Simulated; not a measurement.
**H₂Br (doublet): correlated methods under varied settings at distance Br1–H2 along a hydrogen transfer = 1.694 Å**

What do other methods and options give for H₂Br (doublet) at this geometry, and how long do they take?

Computed with an electronic-structure code, Gaussian basis. Level: the settings change from run to run.

4 further runs of the same task are left out: 4 that didn't finish.

### Step 1. The system

The geometry derives from fragments relaxed apart (PBE0/def2-TZVP) and kept rigid, so it is no stationary point. A hydrogen atom is moved between rigid fragments. No spin-orbit coupling is included. The filled d shell of Br may be among the frozen orbitals whatever the setting's name suggests; the logs give the count.

3 atoms, charge 0, spin multiplicity 2.

Atoms are counted from 1 here; the program's logs count them from 0.

Bond lengths: Br1–H2 1.694 Å.

Geometry (Å):

```xyz
3

Br    0.0000    0.0000   -1.4990
H     0.0000    0.0000    0.1950
H     0.0000    0.0000    1.3040
```

### Step 2. MRCISD+Q(relaxed)(1,8)/cc-pVDZ

Contents of in.yaml:

```yaml
crystal:
  periodic: [false, false, false]
  atoms:
    - {symbol: Br, position_ang: [0.000000, 0.000000, -1.499000]}
    - {symbol: H, position_ang: [0.000000, 0.000000, 0.195000]}
    - {symbol: H, position_ang: [0.000000, 0.000000, 1.304000]}
basis:
  gaussian: {orbitals: cc-pVDZ}
magnetization: {spin_polarized: false, initial_magnetization: 1}
hamiltonian: {pseudopotentials: {relativity: scalar}}
correlation: {method: fic_mrcisd_q_relaxed, electrons: outside_noble_gas, active_space: {window: {electrons: 1, orbitals: 8}}}
```

The run is started by

```sh
dft run in.yaml --threads 1 --pin off --events-out ev --progress --plain --max-ram 2393MiB
```

Output:

```text
Functional definition: HF
  name "HF"
  cite "Fock, Z. Phys. 61, 126 (1930) doi:10.1007/BF01340294"
  parent pbe
  exchange = exact_x
  correlation = 0
403 factors; integrals over basis functions are off by at most 1.8e-3 eV
mean field evaluation 1: about -70697.2631 eV, gradient 8.4e0 eV
mean field evaluation 2: about -70697.2642 eV, gradient 8.4e0 eV
mean field evaluation 4: about -70697.7370 eV, gradient 8.8e-1 eV
mean field evaluation 8: about -70697.7627 eV, gradient 2.6e-1 eV
mean field evaluation 16: about -70694.0519 eV, gradient 2.2e1 eV
mean field evaluation 32: about -70694.0519 eV, gradient 2.2e1 eV
mean field -70697.76854574 eV, -2598.0950733873 hartree, gradient 2.1e-6 eV, S^2 0.750000; 3 other end points of the search recorded, 0 dependent functions left out
reference -70697.76854574 eV, -2598.0950733873 hartree; 19, 18 occupied and 18, 19 virtual orbitals, 403 factors
state -70697.76854574 eV, -2598.0950733873 hartree
contracted CI cycle   1: correlation 0.00000000 eV, 0.0000000000 hartree, residual 1.59e1 eV
contracted CI cycle   2: correlation -4.06015801 eV, -0.1492080546 hartree, residual 2.37e0 eV
contracted CI cycle   3: correlation -4.17917600 eV, -0.1535818854 hartree, residual 7.15e-1 eV
contracted CI cycle   4: correlation -4.19188004 eV, -0.1540487500 hartree, residual 2.42e-1 eV
contracted CI cycle   5: correlation -4.19343299 eV, -0.1541058198 hartree, residual 8.45e-2 eV
contracted CI cycle   6: correlation -4.19360795 eV, -0.1541122497 hartree, residual 2.95e-2 eV
contracted CI cycle   7: correlation -4.19362851 eV, -0.1541130053 hartree, residual 1.04e-2 eV
contracted CI cycle   8: correlation -4.19363097 eV, -0.1541130957 hartree, residual 3.42e-3 eV
contracted CI cycle   9: correlation -4.19363123 eV, -0.1541131051 hartree, residual 1.12e-3 eV
contracted CI cycle  10: correlation -4.19363126 eV, -0.1541131061 hartree, residual 3.50e-4 eV
state -70697.76854574 eV, -2598.0950733873 hartree; corrected -70702.32341635 eV, -2598.2624617949 hartree
WARN: 7 active orbitals are nearly empty or full. The corrections depend on them more than the energy does, and are more stable in an active space without them
Total energy: -70702.32341635 eV, -2598.2624617949 hartree
Relativity: scalar
```

Run time: 4.3 s. Hardware: 1 thread of Arm Neoverse V1, shared host.

From the report: 5 determinants; active occupations 1.00, 0.00, 0.00, 0.00, 0.00, 0.00, 0.00, 0.00. The report marks this result as in doubt.

### Step 3. CASCI(5,3)/def2-mTZVP

Contents of in.yaml:

```yaml
crystal:
  periodic: [false, false, false]
  atoms:
    - {symbol: Br, position_ang: [0.000000, 0.000000, -1.499000]}
    - {symbol: H, position_ang: [0.000000, 0.000000, 0.195000]}
    - {symbol: H, position_ang: [0.000000, 0.000000, 1.304000]}
basis:
  gaussian: {orbitals: def2-mTZVP}
magnetization: {spin_polarized: false, initial_magnetization: 1}
correlation: {active_space: {window: {electrons: 5, orbitals: 3}, fixed_orbitals: true}}
output: {forces: true}
```

Launched as before.

Output:

```text
Functional definition: HF
  name "HF"
  cite "Fock, Z. Phys. 61, 126 (1930) doi:10.1007/BF01340294"
  parent pbe
  exchange = exact_x
  correlation = 0
393 factors; integrals over basis functions are off by at most 6.4e-4 eV
mean field evaluation 1: about -70026.8651 eV, gradient 8.5e0 eV
mean field evaluation 2: about -70026.8993 eV, gradient 8.6e0 eV
mean field evaluation 4: about -70027.4247 eV, gradient 1.3e0 eV
mean field evaluation 8: about -70027.4626 eV, gradient 3.3e-1 eV
mean field evaluation 16: about -70027.4714 eV, gradient 2.1e-6 eV
mean field evaluation 32: about -70026.6932 eV, gradient 1.7e0 eV
mean field -70027.47135326 eV, -2573.4621059074 hartree, gradient 2.1e-6 eV, S^2 0.750000; 3 other end points of the search recorded, 0 dependent functions left out
reference -70027.47135326 eV, -2573.4621059074 hartree; 19, 18 occupied and 23, 24 virtual orbitals, 393 factors
state -70027.47135326 eV, -2573.4621059074 hartree
the calculation of the forces begins
Total energy: -70027.47135326 eV, -2573.4621059074 hartree
Atom 0 at     0.000000     0.000000    -1.499000 Å, force     0.000000     0.000000     1.960212 eV/Å
Atom 1 at     0.000000     0.000000     0.195000 Å, force    -0.000000     0.000000    -1.268261 eV/Å
Atom 2 at     0.000000     0.000000     1.304000 Å, force     0.000000     0.000000    -0.691951 eV/Å
Dipole moment:    -0.000000    -0.000000     0.372827 e Å
```

It took 0.81 s on 1 thread of Arm Neoverse V1, shared host.

From the report: 1 determinant; active occupations 2.00, 2.00, 1.00. With so small a space the active step adds no correlation: the energy is the mean field's.

### Step 4. HF/def2-TZVP

Contents of in.yaml:

```yaml
crystal:
  periodic: [false, false, false]
  atoms:
    - {symbol: Br, position_ang: [0.000000, 0.000000, -1.499000]}
    - {symbol: H, position_ang: [0.000000, 0.000000, 0.195000]}
    - {symbol: H, position_ang: [0.000000, 0.000000, 1.304000]}
basis:
  gaussian: {orbitals: def2-TZVP, fitting: {mean_field: def2-universal-jkfit}}
magnetization: {spin_polarized: false, initial_magnetization: 1}
hamiltonian: {xc: hf}
output: {orbitals: {seedname: orbitals}}
```

Same command.

Output:

```text
Functional definition: HF
  name "HF"
  cite "Fock, Z. Phys. 61, 126 (1930) doi:10.1007/BF01340294"
  parent pbe
  exchange = exact_x
  correlation = 0
302 factors; integrals over basis functions are off by at most 7.8e-1 eV
mean field evaluation 1: about -70027.1271 eV, gradient 8.5e0 eV
mean field evaluation 2: about -70027.5231 eV, gradient 5.0e0 eV
mean field evaluation 4: about -70027.6329 eV, gradient 6.6e-1 eV
mean field evaluation 8: about -70027.6633 eV, gradient 2.1e-4 eV
mean field evaluation 16: about -70027.6633 eV, gradient 1.2e-5 eV
mean field -70027.66327926 eV, -2573.4691590580 hartree, gradient 1.2e-5 eV, S^2 0.750000; 0 other end points of the search recorded, 0 dependent functions left out
reference -70027.66327926 eV, -2573.4691590580 hartree; 19, 18 occupied and 41, 42 virtual orbitals, 302 factors
Total energy: -70027.66327926 eV, -2573.4691590580 hartree
```

Run time: 0.36 s. Hardware: 1 thread of Arm Neoverse V1, shared host.

### Step 5. CCSD(T) on ROHF/def2-SVP

in.yaml, as its differences from that of step 4:

```diff
@@ -7,5 +7,4 @@
 basis:
-  gaussian: {orbitals: def2-TZVP, fitting: {mean_field: def2-universal-jkfit}}
+  gaussian: {orbitals: def2-SVP}
 magnetization: {spin_polarized: false, initial_magnetization: 1}
-hamiltonian: {xc: hf}
-output: {orbitals: {seedname: orbitals}}
+correlation: {method: ccsd_t, electrons: valence}
```

Launched as before.

Output:

```text
Functional definition: HF
  name "HF"
  cite "Fock, Z. Phys. 61, 126 (1930) doi:10.1007/BF01340294"
  parent pbe
  exchange = exact_x
  correlation = 0
414 factors; integrals over basis functions are off by at most 1.3e-3 eV
mean field evaluation 1: about -70018.5297 eV, gradient 8.4e0 eV
mean field evaluation 2: about -70018.5337 eV, gradient 8.4e0 eV
mean field evaluation 4: about -70019.0042 eV, gradient 1.2e0 eV
mean field evaluation 8: about -70019.0338 eV, gradient 2.9e-1 eV
mean field evaluation 16: about -70018.5297 eV, gradient 8.4e0 eV
mean field evaluation 32: about -70017.8481 eV, gradient 2.7e-6 eV
mean field evaluation 64: about -70017.8481 eV, gradient 4.4e-2 eV
mean field evaluation 96: about -70019.0404 eV, gradient 5.8e-3 eV
mean field -70019.04042402 eV, -2573.1522749724 hartree, gradient 4.5e-6 eV, S^2 0.750000; 3 other end points of the search recorded, 0 dependent functions left out
mean field evaluation 128: about -70019.3161 eV, gradient 1.9e0 eV
determinant -70019.04042402 eV, -2573.1522749724 hartree, with singles and doubles -70026.38714327 eV, -2573.4222619253 hartree
determinant -70017.84811948 eV, -2573.1084585890 hartree, with singles and doubles -70025.00355249 eV, -2573.3714159018 hartree
9 core orbitals not correlated: weight in the atoms' cores, before any rotation towards them, 1.000 or more for the frozen orbitals, at most 0.000 for the correlated occupied ones
reference -70019.04042402 eV, -2573.1522749724 hartree; 10, 9 occupied and 23, 24 virtual orbitals, 414 factors
second order -6.87294620 eV of doubles, -0.13142097 eV of singles
cycle   1  -7.34582069 eV  change    9.0e-4 eV  update   6.5e-4
cycle   2  -7.34605549 eV  change   -2.3e-4 eV  update   3.1e-4
cycle   3  -7.34589036 eV  change    1.7e-4 eV  update   1.2e-4
cycle   4  -7.34581221 eV  change    7.8e-5 eV  update   4.6e-5
cycle   5  -7.34590573 eV  change   -9.4e-5 eV  update   2.2e-5
cycle   6  -7.34594258 eV  change   -3.7e-5 eV  update   9.3e-6
cycle   7  -7.34594251 eV  change    7.0e-8 eV  update   2.7e-6
perturbative correction -0.14158171 eV, -0.0052030320 hartree
Total energy: -70026.52794823 eV, -2573.4274364122 hartree
```

Run time: 2.1 s. Hardware: 1 thread of Arm Neoverse V1, shared host.

From the report: correlation -7.4875 eV; T1 0.024; largest double amplitude 0.10.

### Step 6. NEVPT2(3,6)/6-31G*

in.yaml, as its differences from that of step 5:

```diff
@@ -7,4 +7,5 @@
 basis:
-  gaussian: {orbitals: def2-SVP}
+  gaussian: {orbitals: "6-31G*", point_charges: [{charge: 0.50, position_ang: [2.715, -0.245, 0.769]}]}
 magnetization: {spin_polarized: false, initial_magnetization: 1}
-correlation: {method: ccsd_t, electrons: valence}
+correlation: {method: sc_nevpt2, electrons: outside_noble_gas, active_space: {window: {electrons: 3, orbitals: 6}}}
+output: {forces: true}
```

The command is unchanged.

Output:

```text
Functional definition: HF
  name "HF"
  cite "Fock, Z. Phys. 61, 126 (1930) doi:10.1007/BF01340294"
  parent pbe
  exchange = exact_x
  correlation = 0
395 factors; integrals over basis functions are off by at most 7.7e-4 eV
mean field evaluation 1: about -70018.4395 eV, gradient 8.4e0 eV
mean field evaluation 2: about -70018.4459 eV, gradient 8.5e0 eV
mean field evaluation 4: about -70018.9271 eV, gradient 1.2e0 eV
mean field evaluation 8: about -70018.9402 eV, gradient 2.9e-1 eV
mean field evaluation 16: about -70018.9503 eV, gradient 2.9e-6 eV
mean field evaluation 32: about -70018.8976 eV, gradient 7.0e-1 eV
mean field -70018.95030416 eV, -2573.1489631289 hartree, gradient 2.9e-6 eV, S^2 0.750000; 3 other end points of the search recorded, 0 dependent functions left out
reference -70018.95030416 eV, -2573.1489631289 hartree; 19, 18 occupied and 20, 21 virtual orbitals, 395 factors
state -70020.06473338 eV, -2573.1899176472 hartree
state -70020.06473338 eV, -2573.1899176472 hartree; corrected -70022.84827066 eV, -2573.2922107553 hartree
the calculation of the forces begins
Total energy: -70022.84827066 eV, -2573.2922107553 hartree
Atom 0 at     0.000000     0.000000    -1.499000 Å, force     0.090517    -0.008168     0.516136 eV/Å
Atom 1 at     0.000000     0.000000     0.195000 Å, force    -0.077571     0.006999     0.942383 eV/Å
Atom 2 at     0.000000     0.000000     1.304000 Å, force    -0.067641     0.006104    -1.385975 eV/Å
Dipole moment:    -0.052754     0.004761     0.184688 e Å
```

It took 2.9 s on 1 thread of Arm Neoverse V1, shared host.

From the report: 90 determinants; active occupations 1.94, 1.00, 0.05, 0.00, 0.00, 0.00.

[end of part 1 of 2]
